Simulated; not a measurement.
# AlBH₇NSi: one molecule under many settings, part 2 of 2

Gaussian basis; the settings change from run to run. Earlier steps stand in the parts before.

## Step 7: r2SCANh/6-31G*

This run has charge -1, multiplicity 2, finite nuclei, D4 dispersion.

Input file in.yaml:

```yaml
crystal:
  periodic: [false, false, false]
  atoms:
    - {symbol: B, position_ang: [-0.811368, 1.238369, -0.084766]}
    - {symbol: Si, position_ang: [0.901497, 1.632522, -0.690144]}
    - {symbol: Al, position_ang: [0.195795, -0.587252, 0.682424]}
    - {symbol: N, position_ang: [-0.464706, -2.088449, 0.028447]}
    - {symbol: H, position_ang: [-1.661085, 0.870100, -0.840280]}
    - {symbol: H, position_ang: [-1.032458, 1.195469, 1.114288]}
    - {symbol: H, position_ang: [2.063660, 1.954731, 0.179646]}
    - {symbol: H, position_ang: [1.332415, 1.495576, -2.103521]}
    - {symbol: H, position_ang: [0.986372, -0.634438, 2.052449]}
    - {symbol: H, position_ang: [-0.994510, -2.158400, -0.825127]}
    - {symbol: H, position_ang: [-0.450213, -2.975129, 0.506984]}
basis:
  gaussian: {orbitals: "6-31G*", nuclear_model: gaussian}
total_charge: -1
magnetization: {spin_polarized: true, initial_magnetization: 1}
hamiltonian: {xc: {name: r2SCANh}, dispersion: d4}
```

Command:

```bash
dft run in.yaml --threads 2 --pin off --events-out ev --progress --plain --max-ram 4352MiB
```

Output (excerpt; [...] marks lines left out):

```text
Functional definition: r2SCANh
  name "r2SCANh"
  cite "Bursch, Neugebauer, Ehlert & Grimme, J. Chem. Phys. 156, 134105 (2022) doi:10.1063/5.0086040"
  cite "Furness, Kaplan, Ning, Perdew & Sun, J. Phys. Chem. Lett. 11, 8208 (2020) doi:10.1021/acs.jpclett.0c02405"
  cite "Furness, Kaplan, Ning, Perdew & Sun, J. Phys. Chem. Lett. 11, 9248 (2020) doi:10.1021/acs.jpclett.0c03077"
  parent r2scan
[...]
830 factors; integrals over basis functions are off by at most 7.7e-4 eV
[...]
mean field -16750.76149655 eV, -615.5791309244 hartree, gradient 3.8e-5 eV, S^2 0.758308; 0 other end points of the search recorded, 0 dependent functions left out
reference -16750.76151284 eV, -615.5791315231 hartree; 24, 23 occupied and 58, 59 virtual orbitals, 830 factors
Total energy: -16750.83269934 eV, -615.5817475786 hartree
```

Run time: 7 s. Hardware: 2 threads of Arm Neoverse V1, shared host.

⟨S²⟩ 0.758.

## Step 8: BLYP/pcseg-2

Set apart from the defaults: the search for lower states set to off.

Edit in.yaml of step 7 so:

```diff
@@ -15,5 +15,5 @@
 basis:
-  gaussian: {orbitals: "6-31G*", nuclear_model: gaussian}
-total_charge: -1
-magnetization: {spin_polarized: true, initial_magnetization: 1}
-hamiltonian: {xc: {name: r2SCANh}, dispersion: d4}
+  gaussian: {orbitals: pcseg-2}
+hamiltonian: {xc: {name: BLYP}}
+scf: {lower_state_search: off}
+output: {forces: true}
```

Launched as before.

Output (excerpt; [...] marks lines left out):

```text
Functional definition: BLYP
  name "BLYP"
  cite "Becke, Phys. Rev. A 38, 3098 (1988) doi:10.1103/PhysRevA.38.3098"
  cite "Lee, Yang & Parr, Phys. Rev. B 37, 785 (1988) doi:10.1103/PhysRevB.37.785"
[...]
1212 factors; their error is unknown
[...]
mean field -16755.50692875 eV, -615.7535223412 hartree, gradient 6.2e-6 eV, S^2 0.000000; 0 other end points of the search recorded, 0 dependent functions left out
[...]
reference -16755.50737373 eV, -615.7535386938 hartree; 23, 23 occupied and 203, 203 virtual orbitals, 1212 factors
Total energy: -16755.50737373 eV, -615.7535386938 hartree
Atom 0 at    -0.811368     1.238369    -0.084766 Å, force    -0.240946    -0.037044     0.119761 eV/Å
Atom 1 at     0.901497     1.632522    -0.690144 Å, force     0.167280     0.197361    -0.117744 eV/Å
Atom 2 at     0.195795    -0.587252     0.682424 Å, force     0.199038     0.198013     0.261780 eV/Å
Atom 3 at    -0.464706    -2.088449     0.028447 Å, force     0.031138    -0.026006    -0.014247 eV/Å
Atom 4 at    -1.661085     0.870100    -0.840280 Å, force    -0.008607     0.043250     0.012807 eV/Å
Atom 5 at    -1.032458     1.195469     1.114288 Å, force    -0.028478     0.047186    -0.082359 eV/Å
Atom 6 at     2.063660     1.954731     0.179646 Å, force     0.051819     0.009394     0.012833 eV/Å
Atom 7 at     1.332415     1.495576    -2.103521 Å, force     0.029429    -0.012774    -0.056157 eV/Å
Atom 8 at     0.986372    -0.634438     2.052449 Å, force    -0.006018    -0.025606     0.009277 eV/Å
Atom 9 at    -0.994510    -2.158400    -0.825127 Å, force    -0.187106    -0.062517    -0.290219 eV/Å
Atom 10 at    -0.450213    -2.975129     0.506984 Å, force    -0.007549    -0.331258     0.144268 eV/Å
Dipole moment:     0.044229    -0.191896    -0.151107 e Å
Checks for a lower state left out: stability, starts, cluster_reference, orbital_swaps, neighbouring_geometries, increment
```

It took 3.1 s on 2 threads of Arm Neoverse V1, shared host.

Largest force 0.384 eV/Å, dipole 1.19 D.

## Step 9: HSE06/def2-mTZVPP

This run has D3(BJ) with three-body dispersion, the search for lower states set to full.

Edit in.yaml of step 8 so:

```diff
@@ -15,5 +15,5 @@
 basis:
-  gaussian: {orbitals: pcseg-2}
-hamiltonian: {xc: {name: BLYP}}
-scf: {lower_state_search: off}
+  gaussian: {orbitals: def2-mTZVPP}
+hamiltonian: {xc: {name: HSE06}, dispersion: d3bjatm}
+scf: {lower_state_search: full}
 output: {forces: true}
```

Launched as before.

Output (excerpt; [...] marks lines left out):

```text
Functional definition: HSE06
  name "HSE06"
  cite "Heyd, Scuseria & Ernzerhof, J. Chem. Phys. 118, 8207 (2003) doi:10.1063/1.1564060"
  cite "Krukau, Vydrov, Izmaylov & Scuseria, J. Chem. Phys. 125, 224106 (2006) doi:10.1063/1.2404663"
  cite "Heyd & Scuseria, J. Chem. Phys. 120, 7274 (2004) doi:10.1063/1.1668634"
  cite "Ernzerhof & Perdew, J. Chem. Phys. 109, 3313 (1998) doi:10.1063/1.476928"
  cite "Perdew, Burke & Ernzerhof, Phys. Rev. Lett. 77, 3865 (1996) doi:10.1103/PhysRevLett.77.3865"
  parent pbe
[...]
  # The whole range is PBE's own exchange, as in plane waves. The composition of these papers is wPBEh.
[...]
1174 factors; integrals over basis functions are off by at most 1.1e-3 eV
120 factors; integrals over basis functions are off by at most 3.7e-7 eV
[...]
Atom 1 at     0.901497     1.632522    -0.690144 Å, force     0.053440     0.039465    -0.033997 eV/Å
Atom 2 at     0.195795    -0.587252     0.682424 Å, force     0.100695     0.099651     0.069068 eV/Å
Atom 3 at    -0.464706    -2.088449     0.028447 Å, force    -0.031806    -0.082077    -0.044860 eV/Å
Atom 4 at    -1.661085     0.870100    -0.840280 Å, force     0.001717     0.020370    -0.006757 eV/Å
Atom 5 at    -1.032458     1.195469     1.114288 Å, force    -0.002340     0.021649    -0.032595 eV/Å
Atom 6 at     2.063660     1.954731     0.179646 Å, force    -0.010668    -0.003010    -0.005698 eV/Å
Atom 7 at     1.332415     1.495576    -2.103521 Å, force    -0.003911    -0.009862     0.012843 eV/Å
Atom 8 at     0.986372    -0.634438     2.052449 Å, force    -0.007532    -0.003968     0.004621 eV/Å
Atom 9 at    -0.994510    -2.158400    -0.825127 Å, force    -0.023210    -0.016871    -0.028329 eV/Å
Atom 10 at    -0.450213    -2.975129     0.506984 Å, force    -0.009782    -0.043049     0.011616 eV/Å
Dipole moment:     0.077110    -0.193798    -0.151113 e Å
```

It took 4 s on 2 threads of Arm Neoverse V1, shared host.

Largest force 0.158 eV/Å, dipole 1.24 D.

## Step 10: SVWN5/aug-cc-pVTZ

This run has multiplicity 3, coordinates scaled by 1.05.

Input file in.yaml:

```yaml
crystal:
  periodic: [false, false, false]
  atoms:
    - {symbol: B, position_ang: [-0.851936, 1.300287, -0.089004]}
    - {symbol: Si, position_ang: [0.946572, 1.714148, -0.724651]}
    - {symbol: Al, position_ang: [0.205585, -0.616614, 0.716545]}
    - {symbol: N, position_ang: [-0.487941, -2.192871, 0.029870]}
    - {symbol: H, position_ang: [-1.744139, 0.913605, -0.882294]}
    - {symbol: H, position_ang: [-1.084081, 1.255242, 1.170002]}
    - {symbol: H, position_ang: [2.166843, 2.052467, 0.188628]}
    - {symbol: H, position_ang: [1.399036, 1.570354, -2.208697]}
    - {symbol: H, position_ang: [1.035691, -0.666160, 2.155072]}
    - {symbol: H, position_ang: [-1.044236, -2.266320, -0.866384]}
    - {symbol: H, position_ang: [-0.472723, -3.123886, 0.532333]}
basis:
  gaussian: {orbitals: aug-cc-pVTZ}
magnetization: {spin_polarized: true, initial_magnetization: 2}
hamiltonian: {xc: {name: SVWN5}}
output: {forces: true}
```

Launched as before.

Output (excerpt; [...] marks lines left out):

```text
Functional definition: SVWN5
  name "SVWN5"
  cite "Dirac, Proc. Camb. Phil. Soc. 26, 376 (1930) doi:10.1017/S0305004100016108"
  cite "Slater, Phys. Rev. 81, 385 (1951) doi:10.1103/PhysRev.81.385"
  cite "Vosko, Wilk & Nusair, Can. J. Phys. 58, 1200 (1980) doi:10.1139/p80-159"
[...]
1574 factors; their error is unknown
[...]
mean field -16672.08159803 eV, -612.6876979846 hartree, gradient 5.5e-6 eV, S^2 2.004483; 5 other end points of the search recorded, 0 dependent functions left out
[...]
reference -16672.08168703 eV, -612.6877012554 hartree; 24, 22 occupied and 329, 331 virtual orbitals, 1574 factors
Total energy: -16672.08168703 eV, -612.6877012554 hartree
Atom 0 at    -0.851936     1.300287    -0.089004 Å, force    -1.627658    -1.629772     1.279118 eV/Å
Atom 1 at     0.946572     1.714148    -0.724651 Å, force     2.435349    -0.192392    -0.632470 eV/Å
Atom 2 at     0.205585    -0.616614     0.716545 Å, force    -0.894086    -0.674861    -0.268806 eV/Å
Atom 3 at    -0.487941    -2.192871     0.029870 Å, force    -0.164825     0.023489    -0.143834 eV/Å
Atom 4 at    -1.744139     0.913605    -0.882294 Å, force     0.722092     0.541664     0.646854 eV/Å
Atom 5 at    -1.084081     1.255242     1.170002 Å, force     0.139403     0.198179    -1.082308 eV/Å
Atom 6 at     2.166843     2.052467     0.188628 Å, force    -0.867431     0.007737    -0.543802 eV/Å
Atom 7 at     1.399036     1.570354    -2.208697 Å, force    -0.354130     0.070001     0.923982 eV/Å
Atom 8 at     1.035691    -0.666160     2.155072 Å, force    -0.304149     0.203249    -0.769192 eV/Å
Atom 9 at    -1.044236    -2.266320    -0.866384 Å, force     0.756601     0.129875     1.325534 eV/Å
Atom 10 at    -0.472723    -3.123886     0.532333 Å, force     0.158834     1.322830    -0.735075 eV/Å
Dipole moment:     0.011586    -0.188582    -0.042105 e Å
```

It took 19 s on 2 threads of Arm Neoverse V1, shared host; peak memory 1 GiB.

Largest force 2.635 eV/Å, dipole 0.93 D, ⟨S²⟩ 2.004.

## Step 11: All runs side by side

| level | charge | multiplicity | geometry | functions | energy (eV) | time |
| --- | --- | --- | --- | --- | --- | --- |
| r2SCAN50/def2-mTZVP | 0 | 1 | relaxed | 103 | -16751.749 | 3.5 s |
| PBE0-DH/def2-mTZVP | 0 | 1 | relaxed | 103 | -16744.421 | 13 s |
| r2SCAN/aug-cc-pVDZ | 0 | 1 | relaxed | 163 | -16752.093 | 7.5 s |
| wB97X-V/aug-pcseg-2 | 0 | 1 | shaken, point charge | 353 | -16749.505 | 41 s |
| PBEsol/cc-pVTZ-DK | 0 | 1 | relaxed | 226 | -16736.560 | 3.4 s |
| r2SCANh/6-31G* | -1 | 2 | relaxed | 82 | -16750.833 | 7 s |
| BLYP/pcseg-2 | 0 | 1 | relaxed | 226 | -16755.507 | 3.1 s |
| HSE06/def2-mTZVPP | 0 | 1 | relaxed | 127 | -16746.175 | 4 s |
| SVWN5/aug-cc-pVTZ | 0 | 3 | scaled | 353 | -16672.082 | 19 s |

## Step 12: Outcome

This closing draws on all 2 parts.

```
                                         quantity                      value
                                             runs                          9
                                         quickest        BLYP/pcseg-2, 3.1 s
                                          slowest  wB97X-V/aug-pcseg-2, 41 s
spread of total energies, same state and geometry                    18.9 eV
                  dipole, same state and geometry             1.19 to 1.29 D
```

In words: wB97X-V/aug-pcseg-2 took 13 times as long as BLYP/pcseg-2. The jobs differ in tasks and options as well as level. Total energies at one charge and spin differ by 19 eV between levels, so only differences within one level mean anything. Some of these runs are scalar-relativistic and others not, which shifts the totals of all-electron atoms past neon by eV; core potentials, where a basis has them, take the core out of the total altogether. At the PBE0-D4/def2-TZVP geometry and in the same state, runs without warnings or point charges leave forces up to 0.38 eV/Å (BLYP/pcseg-2). At that geometry and state the dipole changes by 8 % between the lowest and highest value.
